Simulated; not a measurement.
# TeC2S2I2N4: energies, forces and stress near the listed structure, part 2 of 3

Aim: see how energy, forces, stress and gap of TeC2S2I2N4 answer to swapped elements. Nothing is relaxed unless a step says so.

DFT PBEsol, scalar-relativistic, plane waves, PAW. Earlier steps stand in the parts before.

## 3. Substitution of an element, cell strained: Te → O

The input, input.yaml:

```yaml
crystal:
  lattice:
    - [7.5754010926, -4.0803225419, -0.4535760915]
    - [7.5754010926, 4.0803225419, -0.4535760915]
    - [-5.3256628636, 0.0, 10.6973550767]
  atoms:
    - { symbol: O, position: [0.102090799, 0.897909201, 0.25], spin: 1.0 }
    - { symbol: O, position: [0.897909201, 0.102090799, 0.75], spin: 1.0 }
    - { symbol: C, position: [0.507508326, 0.7598627376, 0.5366300265], spin: 1.0 }
    - { symbol: C, position: [0.2401372624, 0.492491674, 0.9633699735], spin: 1.0 }
    - { symbol: C, position: [0.492491674, 0.2401372624, 0.4633699735], spin: 1.0 }
    - { symbol: C, position: [0.7598627376, 0.507508326, 0.0366300265], spin: 1.0 }
    - { symbol: S, position: [0.5014884425, 0.7383692181, 0.3848638218] }
    - { symbol: S, position: [0.2616307819, 0.4985115575, 0.1151361782] }
    - { symbol: S, position: [0.4985115575, 0.2616307819, 0.6151361782] }
    - { symbol: S, position: [0.7383692181, 0.5014884425, 0.8848638218] }
    - { symbol: I, position: [0.0137537732, 0.2475038846, 0.4461248428] }
    - { symbol: I, position: [0.7524961154, 0.9862462268, 0.0538751572] }
    - { symbol: I, position: [0.9862462268, 0.7524961154, 0.5538751572] }
    - { symbol: I, position: [0.2475038846, 0.0137537732, 0.9461248428] }
    - { symbol: "N", position: [0.5860859192, 0.7715864305, 0.6592056293], spin: 1.0 }
    - { symbol: "N", position: [0.2284135695, 0.4139140808, 0.8407943707], spin: 1.0 }
    - { symbol: "N", position: [0.4139140808, 0.2284135695, 0.3407943707], spin: 1.0 }
    - { symbol: "N", position: [0.7715864305, 0.5860859192, 0.1592056293], spin: 1.0 }
    - { symbol: "N", position: [0.4253116944, 0.7890758947, 0.6332643685], spin: 1.0 }
    - { symbol: "N", position: [0.2109241053, 0.5746883056, 0.8667356315], spin: 1.0 }
    - { symbol: "N", position: [0.5746883056, 0.2109241053, 0.3667356315], spin: 1.0 }
    - { symbol: "N", position: [0.7890758947, 0.4253116944, 0.1332643685], spin: 1.0 }
basis:
  ecutwfc: 420
kpoints:
  mp_grid: { grid: [4, 4, 2] }
hamiltonian:
  xc: pbesol
scf:
  occupations: { method: gaussian, width: 0.1 }
  lower_state_search: "off"
output:
  forces: true
  stress: true
  eigenvalues: true
  populations: true
magnetization:
  spin_polarized: true
```

The run is started by

```console
$ dft run input.yaml --threads 4 --pin off --max-ram 7168MiB --backend cpu --events-out ev --progress --plain --runs-dir out
```

Output:

```text
Warning: RAYON_NUM_THREADS=4 ignored (pool sized by the plan → 4); use --threads N
Engine: dft, aarch64-unknown-linux-gnu
Pseudopotentials: kind: paw
Pseudopotential: O, paw, valence charge 6, recommended cutoff 420 eV (normal), O.paw
Pseudopotential: C, paw, valence charge 4, recommended cutoff 420 eV (normal), C.paw
Pseudopotential: S, paw, valence charge 6, recommended cutoff 420 eV (normal), S.paw
Pseudopotential: I, paw, valence charge 17, recommended cutoff 420 eV (normal), I.paw
Pseudopotential: N, paw, valence charge 5, recommended cutoff 420 eV (normal), N.paw
Functional definition: PBEsol
  exchange = pbesol_x
  correlation = pbesol_c
Crystal: 22 atoms, lattice volume = 641.599 Å³
Basis set: ecut = 420 eV, 12533 PW (Γ), exchange–correlation on 120×120×160 points (8 copies of the dense FFT grid, shifted against one another)
Bands: 109, of which v1, the nominal top of the filled ones, is band 80 counted from 1 (79 counted from 0)
Symmetry: 4 space group operations
Space group: C2/c (ITA 15), of the structure as read, at distance tolerance 8.6e-5 Å
Magnetic group: BNS 15.85 (UNI 92), of the structure as read, at distance tolerance 8.6e-5 Å
k-points: 14 of 32
Non-local potential: O, projectors of the file, l = 0: 2, l = 1: 2, l = 2: 1
Non-local potential: C, projectors of the file, l = 0: 2, l = 1: 2, l = 2: 1
Non-local potential: S, projectors of the file, l = 0: 2, l = 1: 2, l = 2: 2
Non-local potential: I, projectors of the file, l = 0: 2, l = 1: 2, l = 2: 2, l = 3: 2
Non-local potential: N, projectors of the file, l = 0: 2, l = 1: 2, l = 2: 1
PAW form: soft (Blöchl's): semilocal exchange-correlation on the pseudo side does not see the compensation charge
PAW frozen core: O, regenerated for the run's functional, and the local potential with it (the file was generated under x = pbe(κ = 0.804, μ = 0.2195149727645171), c = pbe(β = 0.06672455060314922))
PAW frozen core: C, regenerated for the run's functional, and the local potential with it (the file was generated under x = pbe(κ = 0.804, μ = 0.2195149727645171), c = pbe(β = 0.06672455060314922))
PAW frozen core: S, regenerated for the run's functional, and the local potential with it (the file was generated under x = pbe(κ = 0.804, μ = 0.2195149727645171), c = pbe(β = 0.06672455060314922))
PAW frozen core: I, regenerated for the run's functional, and the local potential with it (the file was generated under x = pbe(κ = 0.804, μ = 0.2195149727645171), c = pbe(β = 0.06672455060314922))
PAW frozen core: N, regenerated for the run's functional, and the local potential with it (the file was generated under x = pbe(κ = 0.804, μ = 0.2195149727645171), c = pbe(β = 0.06672455060314922))
PAW one-centre angular grid: O, 110 points (default); XC on 64 Gauss nodes
PAW one-centre angular grid: C, 110 points (default); XC on 64 Gauss nodes
PAW one-centre angular grid: S, 110 points (default); XC on 64 Gauss nodes
PAW one-centre angular grid: I, 590 points (default); XC on 64 Gauss nodes
PAW one-centre angular grid: N, 110 points (default); XC on 64 Gauss nodes
Starting moments: Σ|m| = 14 μB on 14 of 22 sites
Initial wavefunctions: pseudopotential atomic-orbital guess
Functional: x = pbesol(κ = 0.804, μ = 0.12345679012345678), c = pbesol(β = 0.046)
SCF iter   1: F=—  HF=-38376.294877 eV  |F-HF|=—  |Δ(HF+E_count)|=         —  Δρ=6.60e-2 (↑4.38e-2 ↓6.60e-2)  dr2=9.56e1  dr2_m=4.49e0  M=5.353 μB ∫|m|=7.476 μB  β_m=0.30  ethr=3.10e-3  ⟨swp⟩=6.9  Hψ=13447  notcnv=0  defer=124
preconditioner: auto → none  [metal: Δε(μ)=0.001 eV  Ē_g=10.566 eV  σ=0.100 eV  W_gap=0.01  n_scr=98 (ndim 8)  ℏωp=15.5 eV  f_vac=0.185  D(μ)=24.65/eV (n_scr^D=200)  sad-step TF]
SCF iter   2: F=—  HF=-38376.129108 eV  |F-HF|=—  |Δ(HF+E_count)|=   1.66e-1  Δρ=5.79e-2 (↑3.96e-2 ↓5.79e-2)  dr2=4.75e1  dr2_m=4.71e0  M=2.097 μB ∫|m|=3.140 μB  β_m=0.30  ethr=3.10e-3  ⟨swp⟩=3.0  Hψ=5808  notcnv=0  defer=476
SCF iter   3: F=—  HF=-38371.972647 eV  |F-HF|=—  |Δ(HF+E_count)|=    4.16e0  Δρ=2.82e-2 (↑2.82e-2 ↓2.62e-2)  dr2=6.04e0  dr2_m=2.28e0  M=1.202 μB ∫|m|=3.022 μB  β_m=0.30  ethr=3.10e-3  ⟨swp⟩=3.0  Hψ=5508  notcnv=0  defer=476
SCF iter   4: F=—  HF=-38371.682095 eV  |F-HF|=—  |Δ(HF+E_count)|=   2.91e-1  Δρ=2.12e-2 (↑1.52e-2 ↓2.12e-2)  dr2=2.67e0  dr2_m=1.21e0  M=1.120 μB ∫|m|=2.673 μB  β_m=0.30  ethr=3.10e-3  ⟨swp⟩=2.0  Hψ=3834  notcnv=0  defer=476
SCF iter   5: F=—  HF=-38372.168677 eV  |F-HF|=—  |Δ(HF+E_count)|=   4.87e-1  Δρ=3.40e-2 (↑8.66e-3 ↓3.40e-2)  dr2=1.54e1  dr2_m=1.48e0  M=3.618 μB ∫|m|=4.632 μB  β_m=0.30  ethr=1.67e-3  ⟨swp⟩=2.0  Hψ=5059  notcnv=0  defer=476
SCF iter   6: F=—  HF=-38371.701780 eV  |F-HF|=—  |Δ(HF+E_count)|=   4.67e-1  Δρ=8.71e-3 (↑8.71e-3 ↓8.23e-3)  dr2=1.56e-1  dr2_m=3.89e-1  M=1.799 μB ∫|m|=3.060 μB  β_m=0.30  ethr=1.67e-3  ⟨swp⟩=2.0  Hψ=3930  notcnv=0  defer=476
SCF iter   7: F=—  HF=-38371.817390 eV  |F-HF|=—  |Δ(HF+E_count)|=   1.16e-1  Δρ=6.95e-3 (↑6.55e-3 ↓6.95e-3)  dr2=2.30e-1  dr2_m=2.36e-1  M=1.928 μB ∫|m|=3.139 μB  β_m=0.30  ethr=9.72e-5  ⟨swp⟩=1.9  Hψ=4102  notcnv=0  defer=476
Mixer restart at iter 7: flushing history
spin-set hold released at iteration 7 (site moments contracting): the magnetisation degrees of freedom join the quasi-Newton model from the next iteration; the mixer history was flushed
SCF iter   8: F=—  HF=-38372.075120 eV  |F-HF|=—  |Δ(HF+E_count)|=   2.58e-1  Δρ=1.42e-2 (↑7.79e-3 ↓1.42e-2)  dr2=3.57e0  dr2_m=2.89e-1  M=1.154 μB ∫|m|=2.502 μB  β_m=0.12  ethr=9.72e-5  ⟨swp⟩=2.0  Hψ=4268  notcnv=0  defer=476  recentre
SCF iter   9: F=—  HF=-38371.865365 eV  |F-HF|=—  |Δ(HF+E_count)|=   2.10e-1  Δρ=8.13e-3 (↑5.44e-3 ↓8.13e-3)  dr2=5.46e-1  dr2_m=2.05e-1  M=2.056 μB ∫|m|=3.231 μB  β_m=0.02  ethr=9.72e-5  ⟨swp⟩=2.0  Hψ=5164  notcnv=0  defer=476
[... 9 lines left out ...]
SCF iter  19: F=—  HF=-38371.986574 eV  |F-HF|=—  |Δ(HF+E_count)|=   2.38e-4  Δρ=2.34e-4 (↑7.92e-5 ↓2.34e-4)  dr2=4.08e-4  dr2_m=1.24e-4  M=1.333 μB ∫|m|=3.070 μB  β_m=0.51  ethr=1.23e-6  ⟨swp⟩=2.0  Hψ=3245  notcnv=0  defer=476
SCF iter  20: F=—  HF=-38371.986663 eV  |F-HF|=—  |Δ(HF+E_count)|=   8.88e-5  Δρ=3.74e-4 (↑8.04e-5 ↓3.74e-4)  dr2=1.44e-3  dr2_m=2.14e-4  M=1.362 μB ∫|m|=3.094 μB  β_m=0.29  ethr=2.55e-7  ⟨swp⟩=2.0  Hψ=3416  notcnv=0  defer=476  recentre
SCF iter  21: F=—  HF=-38371.986601 eV  |F-HF|=—  |Δ(HF+E_count)|=   6.19e-5  Δρ=5.87e-5 (↑5.87e-5 ↓5.55e-5)  dr2=1.12e-5  dr2_m=1.70e-5  M=1.344 μB ∫|m|=3.089 μB  β_m=0.49  ethr=2.55e-7  ⟨swp⟩=1.7  Hψ=3250  notcnv=0  defer=476
SCF iter  22: F=—  HF=-38371.986810 eV  |F-HF|=—  |Δ(HF+E_count)|=   2.09e-4  Δρ=6.81e-5 (↑3.10e-5 ↓6.81e-5)  dr2=4.61e-5  dr2_m=9.80e-6  M=1.369 μB ∫|m|=3.111 μB  β_m=0.49  ethr=7.01e-9  ⟨swp⟩=3.0  Hψ=4376  notcnv=0  defer=476
SCF iter  23: F=—  HF=-38371.986813 eV  |F-HF|=—  |Δ(HF+E_count)|=   3.02e-6  Δρ=3.71e-5 (↑2.78e-5 ↓3.71e-5)  dr2=1.90e-5  dr2_m=3.94e-6  M=1.366 μB ∫|m|=3.109 μB  β_m=0.44  ethr=7.01e-9  ⟨swp⟩=2.0  Hψ=4278  notcnv=0  defer=476
SCF iter  24: F=—  HF=-38371.986815 eV  |F-HF|=—  |Δ(HF+E_count)|=   2.02e-6  Δρ=1.53e-5 (↑1.33e-5 ↓1.53e-5)  dr2=6.62e-7  dr2_m=1.09e-6  M=1.369 μB ∫|m|=3.109 μB  β_m=0.58  ethr=7.01e-9  ⟨swp⟩=2.0  Hψ=3489  notcnv=0  defer=476
SCF iter  25: F=—  HF=-38371.986817 eV  |F-HF|=—  |Δ(HF+E_count)|=   1.94e-6  Δρ=1.19e-5 (↑1.19e-5 ↓8.50e-6)  dr2=2.45e-6  dr2_m=3.03e-7  M=1.369 μB ∫|m|=3.107 μB  β_m=0.58  ethr=4.14e-10  ⟨swp⟩=2.5  Hψ=4397  notcnv=0  defer=476
SCF iter  26: F=—  HF=-38371.986817 eV  |F-HF|=—  |Δ(HF+E_count)|=   4.58e-8  Δρ=5.38e-6 (↑4.00e-6 ↓5.38e-6)  dr2=1.93e-7  dr2_m=1.00e-7  M=1.369 μB ∫|m|=3.106 μB  β_m=0.65  ethr=4.14e-10  ⟨swp⟩=2.0  Hψ=4221  notcnv=0  defer=476
SCF iter  27: F=—  HF=-38371.986817 eV  |F-HF|=—  |Δ(HF+E_count)|=   8.15e-8  Δρ=4.34e-6 (↑2.10e-6 ↓4.34e-6)  dr2=2.43e-7  dr2_m=3.80e-8  M=1.369 μB ∫|m|=3.106 μB  β_m=0.61  ethr=6.25e-11  ⟨swp⟩=16.0  Hψ=17165  notcnv=0
SCF iter  28: F=-38371.986817 eV  HF=-38371.986817 eV  |F-HF|=3.16e-8  |Δ(HF+E_count)|=   5.07e-9  Δρ=1.38e-6 (↑1.15e-6 ↓1.38e-6)  dr2=3.88e-8  dr2_m=5.18e-9  M=1.370 μB ∫|m|=3.106 μB  ethr=6.25e-11  ⟨swp⟩=2.5  Hψ=8795  notcnv=0
SCF 1 converged in 28 iterations: F = -38371.986817 eV  dr2 = 3.88e-8
SCF converged after 28 iterations
Magnetization: 1.3696 μB (80.6848 up, 79.3152 down)
Absolute magnetization: 3.1035 μB (∫|ρ↑−ρ↓|, with the PAW one-centre terms)
Spin contamination: 0.7463 ħ² per cell (⟨S²⟩ above its minimum at these occupations)
Per-site moments (μB) at R_I (Å): [(0.9870572780037307, 1.1656357994869577), (0.9870572780037307, 1.1656357994869577), (0.0010553465409315309, 0.5360899886684757), (0.001055346540931586, 0.5360899886684763), (0.0010553465409315077, 0.5360899886684753), (0.001055346540931573, 0.5360899886684758), (-0.008766227181211221, 0.7095912033696414), (-0.008766227181211167, 0.7095912033696405), (-0.008766227181211228, 0.7095912033696418), (-0.008766227181211195, 0.7095912033696413), (-0.07790294578380533, 1.165635799486958), (-0.07790294578380533, 1.1656357994869577), (-0.07790294578380523, 1.1656357994869577), (-0.07790294578380542, 1.1656357994869584), (-0.002205484370233585, 0.5003988151891768), (-0.0022054843702335987, 0.5003988151891767), (-0.002205484370233614, 0.5003988151891768), (-0.002205484370233582, 0.500398815189177), (-0.0021622621168804327, 0.5003988151891768), (-0.0021622621168804197, 0.5003988151891767), (-0.00216226211688044, 0.5003988151891768), (-0.0021622621168804327, 0.500398815189177)]
Free energy (F): -38371.986817 eV
Harris-Foulkes:  -38371.986817 eV  (|F-HF|=3.16e-8)
Internal energy: -38371.903121 eV  (E = F + TS)
E sigma→0 (E₀):  -38371.944969 eV
Entropy (-TS):   -0.083696 eV (-3.804 meV/atom)
Fermi energy:    0.566489 eV
--- Per-component energies (eV) ---
  E_band       = -2564.743678
  E_kinetic    = 2860.808452
  E_local      = -15736.349648  (includes V_loc(G=0)·N_el)
  E_nonlocal   = 343.279981
  E_hartree    = 6861.331362
  E_xc         = -1659.855955
  E_vxc        = -1832.477432  (∫ρ·V_xc dr)
  E_paw        = -22936.361877  (= ΣΔE_a)
  E_vpaw       = -1922.679758  (= ΣTr[D̂ρ^β])
  E_aug_tail   = 0.005124  (compensation charges beyond the density's cutoff)
  E_ewald      = -8107.036692
  E_core_change = 2.276134  (= ΣΔE_core)
  E_smearing   = -0.083696  (= −TS)
  E_closure    = 0.000000  (closes the sum)
  Σ components = -38371.986817   (vs F -38371.986817, Δ=0.00e0)
--- Forces (eV/Å), atoms counted from 1 ---
  atom   1  O     -0.00000000     0.89627311     0.00000000
  atom   2  O      0.00000000    -0.89627311    -0.00000000
  atom   3  C      0.00373525     1.42930846    -5.76117583
  atom   4  C     -0.00373525     1.42930846     5.76117583
  atom   5  C     -0.00373525    -1.42930846     5.76117583
  atom   6  C      0.00373525    -1.42930846    -5.76117583
  atom   7  S     -1.55930630     0.43389535     3.62802236
  atom   8  S      1.55930630     0.43389535    -3.62802236
  atom   9  S      1.55930630    -0.43389535    -3.62802236
  atom  10  S     -1.55930630    -0.43389535     3.62802236
  atom  11  I      0.17619179    -0.53922615    -0.81957414
  atom  12  I     -0.17619179    -0.53922615     0.81957414
  atom  13  I     -0.17619179     0.53922615     0.81957414
  atom  14  I      0.17619179     0.53922615    -0.81957414
  atom  15  N      4.00318995    -3.90432914     4.50509929
  atom  16  N     -4.00318995    -3.90432914    -4.50509929
  atom  17  N     -4.00318995     3.90432914    -4.50509929
  atom  18  N      4.00318995     3.90432914     4.50509929
  atom  19  N     -2.50851279     2.39849604    -2.51422641
  atom  20  N      2.50851279     2.39849604     2.51422641
  atom  21  N      2.50851279    -2.39849604     2.51422641
  atom  22  N     -2.50851279    -2.39849604    -2.51422641
  max |Σ_I F_I| component: 1.78e-15 eV/Å
--- Stress (GPa, compression-positive) ---
        0.354711       0.000000       3.596838
        0.000000      -0.833398       0.000000
        3.596838       0.000000      -5.216649
  P = ⅓ Tr σ = -1.8984 GPa (-18.984 kbar)
--- Band table (eV; the first three rows and the last of 28) ---
  k-point 0 ↑: bands = ["-43.4970", "-43.4970", "-43.4965", "-43.4965", "-43.4371", "-43.4371", "-43.4368", "-43.4368", "-43.4186", "-43.4186", "-43.4185", "-43.4185", "-43.2125", "-43.2125", "-43.2124", "-43.2124", "-43.2120", "-43.2120", "-43.2120", "-43.2120", "-25.3367", "-25.3361", "-25.3344", "-25.3340", "-16.1470", "-16.1458", "-13.8324", "-13.8134", "-13.8109", "-13.7426", "-11.3973", "-11.3696", "-11.3677", "-11.3450", "-10.6337", "-10.6250", "-10.4343", "-10.4336", "-9.6469", "-9.6104", "-9.5588", "-9.5500", "-7.8698", "-7.8591", "-7.7754", "-7.7582", "-6.1446", "-5.8580", "-5.8528", "-5.6972", "-4.8320", "-4.7253", "-4.7163", "-4.6578", "-2.8687", "-2.8198", "-2.7487", "-2.7152", "-2.2625", "-2.2107", "-2.0809", "-2.0694", "-2.0632", "-1.8451", "-1.6944", "-1.4437", "-1.1316", "-1.0043", "-0.9662", "-0.6879", "-0.4869", "-0.3603", "-0.2880", "-0.1389", "-0.0127", "0.0201", "0.0580", "0.2712", "0.3583", "0.5501", "0.6104", "0.6477", "0.8749", "1.1722", "1.2934", "1.3006", "1.3013", "1.4784", "2.6219", "2.6771", "2.7458", "2.8399", "4.3676", "4.5030", "4.8622", "5.1203", "6.1327", "6.2802", "6.7031", "6.7441", "6.7874", "7.2557", "7.2757", "7.4526", "7.6723", "7.6873", "7.8520", "8.0794", "8.1816"]
  k-point 1 ↑: bands = ["-43.4970", "-43.4970", "-43.4965", "-43.4965", "-43.4371", "-43.4371", "-43.4368", "-43.4368", "-43.4186", "-43.4186", "-43.4185", "-43.4185", "-43.2125", "-43.2125", "-43.2124", "-43.2124", "-43.2120", "-43.2120", "-43.2120", "-43.2120", "-25.3364", "-25.3364", "-25.3342", "-25.3342", "-16.1464", "-16.1464", "-13.8319", "-13.8319", "-13.7678", "-13.7678", "-11.3842", "-11.3842", "-11.3558", "-11.3558", "-10.6286", "-10.6286", "-10.4352", "-10.4352", "-9.6034", "-9.6034", "-9.5801", "-9.5801", "-7.8650", "-7.8650", "-7.7665", "-7.7665", "-5.9960", "-5.9960", "-5.7953", "-5.7953", "-4.7464", "-4.7464", "-4.7044", "-4.7044", "-2.8016", "-2.8016", "-2.7263", "-2.7263", "-2.2368", "-2.2368", "-2.1659", "-2.1659", "-1.9687", "-1.9687", "-1.5501", "-1.5501", "-1.1211", "-1.1211", "-0.7125", "-0.7125", "-0.4908", "-0.4908", "-0.2076", "-0.2076", "0.0117", "0.0117", "0.2468", "0.2468", "0.4416", "0.4416", "0.6040", "0.6040", "1.0093", "1.0093", "1.2724", "1.2724", "1.4035", "1.4035", "2.6227", "2.6227", "2.8490", "2.8490", "4.6280", "4.6280", "4.7440", "4.7440", "6.0719", "6.0719", "6.6420", "6.6420", "7.0447", "7.0447", "7.4827", "7.4827", "7.7375", "7.7375", "8.1475", "8.1475", "8.3122"]
  k-point 2 ↑: bands = ["-43.4970", "-43.4970", "-43.4965", "-43.4965", "-43.4371", "-43.4371", "-43.4368", "-43.4368", "-43.4186", "-43.4186", "-43.4185", "-43.4185", "-43.2125", "-43.2125", "-43.2124", "-43.2124", "-43.2120", "-43.2120", "-43.2120", "-43.2120", "-25.3366", "-25.3362", "-25.3343", "-25.3342", "-16.1467", "-16.1459", "-13.8380", "-13.8233", "-13.7894", "-13.7485", "-11.4022", "-11.3707", "-11.3626", "-11.3455", "-10.6346", "-10.6273", "-10.4393", "-10.4341", "-9.6419", "-9.6086", "-9.5573", "-9.5479", "-7.8631", "-7.8534", "-7.7771", "-7.7633", "-6.1279", "-5.8886", "-5.8559", "-5.6847", "-4.8316", "-4.7425", "-4.7173", "-4.6616", "-2.8792", "-2.7616", "-2.7344", "-2.6817", "-2.2660", "-2.2129", "-2.1375", "-2.0432", "-1.9874", "-1.8709", "-1.6519", "-1.5069", "-1.1157", "-0.9945", "-0.8534", "-0.6329", "-0.5411", "-0.4550", "-0.3647", "-0.0954", "-0.0681", "-0.0296", "0.1017", "0.2062", "0.3727", "0.4115", "0.5523", "0.6807", "0.9130", "1.0967", "1.2383", "1.2997", "1.3799", "1.4602", "2.6216", "2.6953", "2.7554", "2.8765", "4.4237", "4.4972", "4.8812", "5.0883", "6.2879", "6.5217", "6.7131", "6.7662", "6.8297", "7.2263", "7.3427", "7.4873", "7.6410", "7.7361", "7.9481", "8.1233", "8.2729"]
  k-point 13 ↓: bands = ["-43.5219", "-43.5219", "-43.5213", "-43.5213", "-43.4523", "-43.4523", "-43.4521", "-43.4521", "-43.4420", "-43.4420", "-43.4419", "-43.4419", "-43.2172", "-43.2172", "-43.2171", "-43.2171", "-43.2168", "-43.2168", "-43.2168", "-43.2168", "-25.3399", "-25.3399", "-25.3379", "-25.3379", "-14.5363", "-14.5363", "-13.8202", "-13.8202", "-13.7676", "-13.7676", "-11.3930", "-11.3930", "-11.3650", "-11.3650", "-10.6980", "-10.6980", "-10.5195", "-10.5195", "-9.6065", "-9.6065", "-9.5867", "-9.5867", "-7.8416", "-7.8416", "-7.7818", "-7.7818", "-6.0091", "-6.0091", "-5.7919", "-5.7919", "-4.7967", "-4.7967", "-4.7195", "-4.7195", "-2.7231", "-2.7231", "-2.6255", "-2.6255", "-2.2619", "-2.2619", "-1.7567", "-1.7567", "-1.3480", "-1.3480", "-1.1274", "-1.1274", "-0.7400", "-0.7400", "-0.3275", "-0.3275", "-0.2785", "-0.2785", "-0.2007", "-0.2007", "0.1154", "0.1154", "0.2723", "0.2723", "0.5272", "0.5272", "1.1422", "1.1422", "1.3282", "1.3282", "1.4640", "1.4640", "1.5662", "1.5662", "2.6451", "2.6451", "2.8661", "2.8661", "4.6285", "4.6285", "4.7687", "4.7687", "6.4206", "6.4206", "6.8097", "6.8097", "6.8909", "6.8909", "7.3403", "7.3403", "7.6517", "7.6517", "7.7836", "7.7836", "8.3185"]
--- Löwdin populations: 22 sites ---
  site symbol       q [e]    m [muB]
     0      O      6.3756     1.0266
     1      O      6.3756     1.0266
     2      C      3.8407     0.0063
     3      C      3.8407     0.0063
     4      C      3.8407     0.0063
     5      C      3.8407     0.0063
     6      S      5.8043    -0.0364
     7      S      5.8043    -0.0364
     8      S      5.8043    -0.0364
     9      S      5.8043    -0.0364
    10      I     17.0362    -0.1302
    11      I     17.0362    -0.1302
    12      I     17.0362    -0.1302
    13      I     17.0362    -0.1302
    14      N      4.8962    -0.0050
    15      N      4.8962    -0.0050
    16      N      4.8962    -0.0050
    17      N      4.8962    -0.0050
    18      N      4.8917    -0.0043
    19      N      4.8917    -0.0043
    20      N      4.8917    -0.0043
    21      N      4.8917    -0.0043
  spilling = 0.008577 (of n_electrons = 160.000000)
```

Wall time 2.7 min (4 threads of Arm Neoverse N1, shared host).

The SCF converged, but the job hit its time limit in the analysis after it, so its record is incomplete and it isn't used below.

(Continued in part 3 of 3.)
